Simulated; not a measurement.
# BN: a line through a two-coordinate scan

How does the energy of BN (R3m, No. 160; 2 atoms in the cell) vary with equal normal strain along x and y, at amplitude of mode 4 (733 cm⁻¹) = 0.050 Å?

Method: DFT LDA+D3(BJ), scalar-relativistic, plane waves, PAW.

39 further runs of the same task are left out: 39 set aside as unsound or not needed.

## Step 1: The starting structure

Symmetry: R3m, No. 160, trigonal system. Conventional cell: a = 2.482 Å, b = 2.482 Å, c = 8.944 Å, α = 90.00°, β = 90.00°, γ = 120.00°. B (site symmetry 3m) has 3 N at 1.43 Å as nearest neighbours. N (site symmetry 3m) has 3 B at 1.43 Å as nearest neighbours.

Structure file:

```
CELL_PARAMETERS angstrom
1.24091 0.71644 2.98143
-1.24091 0.71644 2.98143
0.00000 -1.43288 2.98143
ATOMIC_POSITIONS crystal
B 0.00004 0.00004 0.00004
N 0.33240 0.33240 0.33240
```

It goes back to an entry of the Materials Project, which need not be the stable form.

This cell was relaxed beforehand with the same method: volume 7.95 Å³/atom, gap on the mesh 3.78 eV.

## Step 2: What is varied

The energy is mapped over a normal mode and a strain (zone-centre modes of the cell shown).

First coordinate, amplitude of mode 4 (733 cm⁻¹), largest displacement in the unstrained cell: 11 values from −0.126 Å. Second coordinate, equal normal strain along x and y: 7 values from −4.00 %.

Nothing else is relaxed (the pattern is fixed in fractional coordinates). Energies count from the relaxed high-symmetry cell. Points are written as (first, second).

The modes come from a phonon run on the reference cell, made beforehand.

Displacement patterns for an amplitude of 1 (Å):

| atom | x1 | y1 | z1 |
| --- | --- | --- | --- |
| B1 | 0.000 | 0.000 | 1.000 |
| N2 | 0.000 | 0.000 | -0.772 |

## Step 3: The run at (0.050 Å, −4.00 %)

Input file input.yaml:

```yaml
crystal:
  lattice:
    - [1.1912758815, 0.6877834508, 2.9814331897]
    - [-1.1912758815, 0.6877834508, 2.9814331897]
    - [0.0, -1.3755669017, 2.9814331897]
  atoms:
    - { symbol: B, position: [0.0056717851, 0.0056717851, 0.0056717851] }
    - { symbol: "N", position: [0.3280473356, 0.3280473356, 0.3280473356] }
basis:
  ecutwfc: 520.0
kpoints:
  mp_grid: { grid: [12, 12, 12] }
hamiltonian:
  xc: lda
  pseudopotentials: { kind: paw, paw: { folder: soft_1 } }
  dispersion: d3bj
scf:
  occupations: { method: gaussian, width: 0.05 }
output:
  forces: true
  stress: true
  eigenvalues: true
```

Run with:

```sh
$ dft run input.yaml --threads 1 --pin off --max-ram 2048MiB --backend cpu --events-out ev --progress --plain --runs-dir out
```

Standard output (excerpt; [...] marks lines left out):

```text
Warning: <dir> the record states the generating functional pbe (its physics header spells it `PBE`), which answers neither for hamiltonian.xc's functional nor for the lda family's — results may be inconsistent (PPs are generated against a specific XC)
[...]
Warning: the engine holds no damping parameters fitted to this dispersion correction and functional, so the run takes those fitted to pbe (hamiltonian.dispersion, under Limitations)
Warning: RAYON_NUM_THREADS=1 ignored (pool sized by the plan → 1); use --threads N
[...]
Pseudopotentials: kind: paw
Pseudopotential: B, paw, valence charge 3, recommended cutoff 420 eV (normal), <dir>
Pseudopotential: N, paw, valence charge 5, recommended cutoff 420 eV (normal), <dir>
Functional definition: SPW92
[...]
Crystal: 2 atoms, lattice volume = 14.657 Å³
Basis set: ecut = 520 eV, 407 PW (Γ)
Bands: 8, of which v1, the nominal top of the filled ones, is band 4 counted from 1 (3 counted from 0)
Symmetry: 6 space group operations
Space group: R3m (ITA 160), of the structure as read, at distance tolerance 2.4e-5 Å
k-points: 189 of 1728 (time reversal used)
[...]
SCF iter   1: F=—  HF=-528.269468 eV  |F-HF|=—  |Δ(HF+E_count)|=         —  Δρ=1.84e-1  dr2=4.59e0  ethr=3.10e-3  ⟨swp⟩=4.3  Hψ=10229  notcnv=0
[...]
SCF iter   8: F=-526.400848 eV  HF=-526.400848 eV  |F-HF|=2.56e-11  |Δ(HF+E_count)|=   4.26e-9  Δρ=9.31e-7  dr2=5.46e-11  ethr=1.99e-10  ⟨swp⟩=1.9  Hψ=5152  notcnv=0
[...]
SCF converged after 8 iterations
Free energy (F): -526.400848 eV
[...]
E sigma→0 (E₀):  -526.400848 eV
Fermi energy:    8.778783 eV
[...]
--- Forces (eV/Å), atoms counted from 1 ---
  atom   1  B      0.00000000     0.00000000    -0.96473240
  atom   2  N      0.00000000    -0.00000000     0.96473380
[...]
--- Stress (GPa, compression-positive) ---
       62.397091       0.000000      -0.000000
        0.000000      62.397091       0.000000
       -0.000000       0.000000      -2.550824
  P = ⅓ Tr σ = 40.7478 GPa (407.478 kbar)
--- Band table (eV; the first three rows and the last of 189) ---
  k-point 0: bands = ["-11.9927", "2.4585", "5.6522", "5.6522", "12.2255", "19.5090", "19.5090", "21.6393"]
[...]
```

It took 2.3 s on 1 thread of Intel Xeon 6975P-C (Granite Rapids), shared host; peak memory 0.37 GiB.

Energy on the map's scale: 269 meV.

## Step 4: Grid point (0.050 Å, −2.67 %)

Edit input.yaml of step 3 so:

```diff
@@ -2,5 +2,5 @@
   lattice:
-    - [1.1912758815, 0.6877834508, 2.9814331897]
-    - [-1.1912758815, 0.6877834508, 2.9814331897]
-    - [0.0, -1.3755669017, 2.9814331897]
+    - [1.2077800161, 0.6973121174, 2.9814331897]
+    - [-1.2077800161, 0.6973121174, 2.9814331897]
+    - [0.0, -1.3946242348, 2.9814331897]
   atoms:
```

Run with:

```sh
$ dft run input.yaml --threads 1 --pin off --max-ram 2048MiB --backend cpu --events-out ev --progress --plain --runs-dir out
```

Standard output (excerpt; [...] marks lines left out):

```text
[...]
SCF converged after 8 iterations
Free energy (F): -526.528219 eV
[...]
E sigma→0 (E₀):  -526.528219 eV
Fermi energy:    8.466491 eV
[...]
--- Forces (eV/Å), atoms counted from 1 ---
  atom   1  B      0.00000000    -0.00000000    -1.01198155
  atom   2  N      0.00000000     0.00000000     1.01198271
[...]
--- Stress (GPa, compression-positive) ---
       38.159101       0.000000       0.000000
        0.000000      38.159101       0.000000
       -0.000000       0.000000      -2.626815
  P = ⅓ Tr σ = 24.5638 GPa (245.638 kbar)
--- Band table (eV; the first three rows and the last of 189) ---
  k-point 0: bands = ["-12.0249", "2.4329", "5.3042", "5.3042", "11.9802", "18.8563", "18.8563", "20.7959"]
[...]
```

Wall time 2.5 s (1 thread of Intel Xeon 6975P-C (Granite Rapids), shared host); peak memory 0.38 GiB.

Energy on the map's scale: 142 meV.

## Step 5: Point (0.050 Å, −1.33 %)

Edit input.yaml of step 4 so:

```diff
@@ -2,5 +2,5 @@
   lattice:
-    - [1.2077800161, 0.6973121174, 2.9814331897]
-    - [-1.2077800161, 0.6973121174, 2.9814331897]
-    - [0.0, -1.3946242348, 2.9814331897]
+    - [1.2244082419, 0.706912428, 2.9814331897]
+    - [-1.2244082419, 0.706912428, 2.9814331897]
+    - [0.0, -1.4138248561, 2.9814331897]
   atoms:
@@ -22 +22,5 @@
   eigenvalues: true
+  write_density: true
+  write_potential: true
+  elf: true
+  volumetric_format: npy
```

Run with:

```sh
$ dft run input.yaml --threads 1 --pin off --max-ram 2048MiB --backend cpu --events-out ev --progress --plain --runs-dir out
```

Standard output (excerpt; [...] marks lines left out):

```text
[...]
SCF converged after 8 iterations
Free energy (F): -526.600046 eV
[...]
E sigma→0 (E₀):  -526.600046 eV
Fermi energy:    8.162001 eV
[...]
--- Forces (eV/Å), atoms counted from 1 ---
  atom   1  B      0.00000000     0.00000000    -1.04584551
  atom   2  N      0.00000000    -0.00000000     1.04584750
[...]
--- Stress (GPa, compression-positive) ---
       17.529714       0.000000       0.000000
        0.000000      17.529714       0.000000
        0.000000       0.000000      -2.628375
  P = ⅓ Tr σ = 10.8104 GPa (108.104 kbar)
--- Band table (eV; the first three rows and the last of 189) ---
  k-point 0: bands = ["-12.0540", "2.4052", "4.9704", "4.9704", "11.7272", "18.2222", "18.2222", "19.9729"]
[...]
```

It took 3.1 s on 1 thread of Intel Xeon 6975P-C (Granite Rapids), shared host; peak memory 0.38 GiB.

Axes a, b and c in the maps are those of this run's conventional cell (a, b, c = 2.449, 2.449, 8.944 Å).

Density in a lattice plane of the grid's cell (edges 2.45 and 8.94 Å, at 0.000 of the third edge), which holds B and N.

Ten even steps from '0' (0.04 e/Å³) to '9' (3.39 e/Å³):
```
111111
000000
000000
000000
320002
972127
982128
321012
000000
000000
000000
001210
002520
002420
000100
000000
000000
000000
111111
023332
```
Columns run along the first of these edges and rows up along the second, over one cell in 6 and 20 even steps from the bottom left corner. Atoms in the plane (fractional): B at (0.00, 0.99), N at (0.00, 0.67).

ELF in the same plane.

Ten even steps from ' ' (0.00) to '@' (0.92):
```
  ==##**##==
::--==--==--
            
==--..  ..--
%%%%++::++%%
::##%%--%%##
..##%%--%%##
##%%**--**%%
++==::..::==
            
    ::==::  
  ..**%%**..
  ::%%@@%%::
  ::%%@@%%::
  ..++##++..
    ..::..  
            
::--======--
..++######++
  ==%%##%%==
```
Columns run along the first of these edges and rows up along the second, over one cell in 6 and 20 even steps from the bottom left corner. Atoms in the plane (fractional): B at (0.00, 0.99), N at (0.00, 0.67).

Both are smooth fields of the valence electrons: close to the nuclei they are not physical.

Maxima of ELF outside the ion cores: 0.93 on the N–B line, 0.7 Å from N.

Energy on the map's scale: 70 meV.

## Step 6: Point (0.050 Å, 0.00 %)

Edit input.yaml of step 5 so:

```diff
@@ -2,5 +2,5 @@
   lattice:
-    - [1.2244082419, 0.706912428, 2.9814331897]
-    - [-1.2244082419, 0.706912428, 2.9814331897]
-    - [0.0, -1.4138248561, 2.9814331897]
+    - [1.2409123765, 0.7164410946, 2.9814331897]
+    - [-1.2409123765, 0.7164410946, 2.9814331897]
+    - [0.0, -1.4328821893, 2.9814331897]
   atoms:
```

Run with:

```sh
$ dft run input.yaml --threads 1 --pin off --max-ram 2048MiB --backend cpu --events-out ev --progress --plain --runs-dir out
```

Standard output (excerpt; [...] marks lines left out):

```text
[...]
SCF converged after 8 iterations
Free energy (F): -526.622236 eV
[...]
E sigma→0 (E₀):  -526.622236 eV
Fermi energy:    7.869849 eV
[...]
--- Forces (eV/Å), atoms counted from 1 ---
  atom   1  B      0.00000000     0.00000000    -1.06719463
  atom   2  N      0.00000000    -0.00000000     1.06719717
[...]
--- Stress (GPa, compression-positive) ---
       -0.164253       0.000000      -0.000000
        0.000000      -0.164253       0.000000
        0.000000       0.000000      -2.615784
  P = ⅓ Tr σ = -0.9814 GPa (-9.814 kbar)
--- Band table (eV; the first three rows and the last of 189) ---
  k-point 0: bands = ["-12.0800", "2.3761", "4.6547", "4.6547", "11.4684", "17.6150", "17.6150", "19.1815"]
[...]
```

Run time: 3.3 s. Hardware: 1 thread of Intel Xeon 6975P-C (Granite Rapids), shared host; peak memory 0.38 GiB.

The maps below are laid out on this run's own conventional cell (a, b, c = 2.482, 2.482, 8.944 Å).

Density in a lattice plane of the grid's cell (edges 2.48 and 8.94 Å, at 0.000 of the third edge), which holds B and N.

Ten even steps from '0' (0.04 e/Å³) to '9' (3.38 e/Å³):
```
111111
000000
000000
000000
320002
972127
982128
321012
000000
000000
000000
001210
002420
002320
000100
000000
000000
000000
111111
022322
```
Columns run along the first of these edges and rows up along the second, over one cell in 6 and 20 even steps from the bottom left corner. Atoms in the plane (fractional): B at (0.00, 0.99), N at (0.00, 0.67).

ELF in the same plane.

Values, 12 rows by 6 columns:
```
0.23 0.42 0.52 0.48 0.52 0.42
0.09 0.07 0.04 0.03 0.04 0.07
0.79 0.78 0.53 0.19 0.53 0.78
0.03 0.67 0.79 0.32 0.79 0.67
0.73 0.72 0.52 0.25 0.52 0.72
0.04 0.03 0.03 0.04 0.03 0.03
0.02 0.11 0.54 0.74 0.54 0.11
0.04 0.21 0.79 0.93 0.79 0.21
0.03 0.12 0.52 0.72 0.52 0.12
0.02 0.03 0.04 0.05 0.04 0.03
0.23 0.39 0.54 0.55 0.54 0.39
0.00 0.43 0.79 0.68 0.79 0.43
```
Columns run along the first of these edges and rows up along the second, over one cell in 6 and 12 even steps from the bottom left corner. Atoms in the plane (fractional): B at (0.00, 0.99), N at (0.00, 0.67).

Both are smooth fields of the valence electrons: close to the nuclei they are not physical.

The highest ELF values outside the cores: 0.93 on the N–B line, 0.7 Å from N.

That is 48 meV from the zero.

(Part 1 of 2 ends here.)
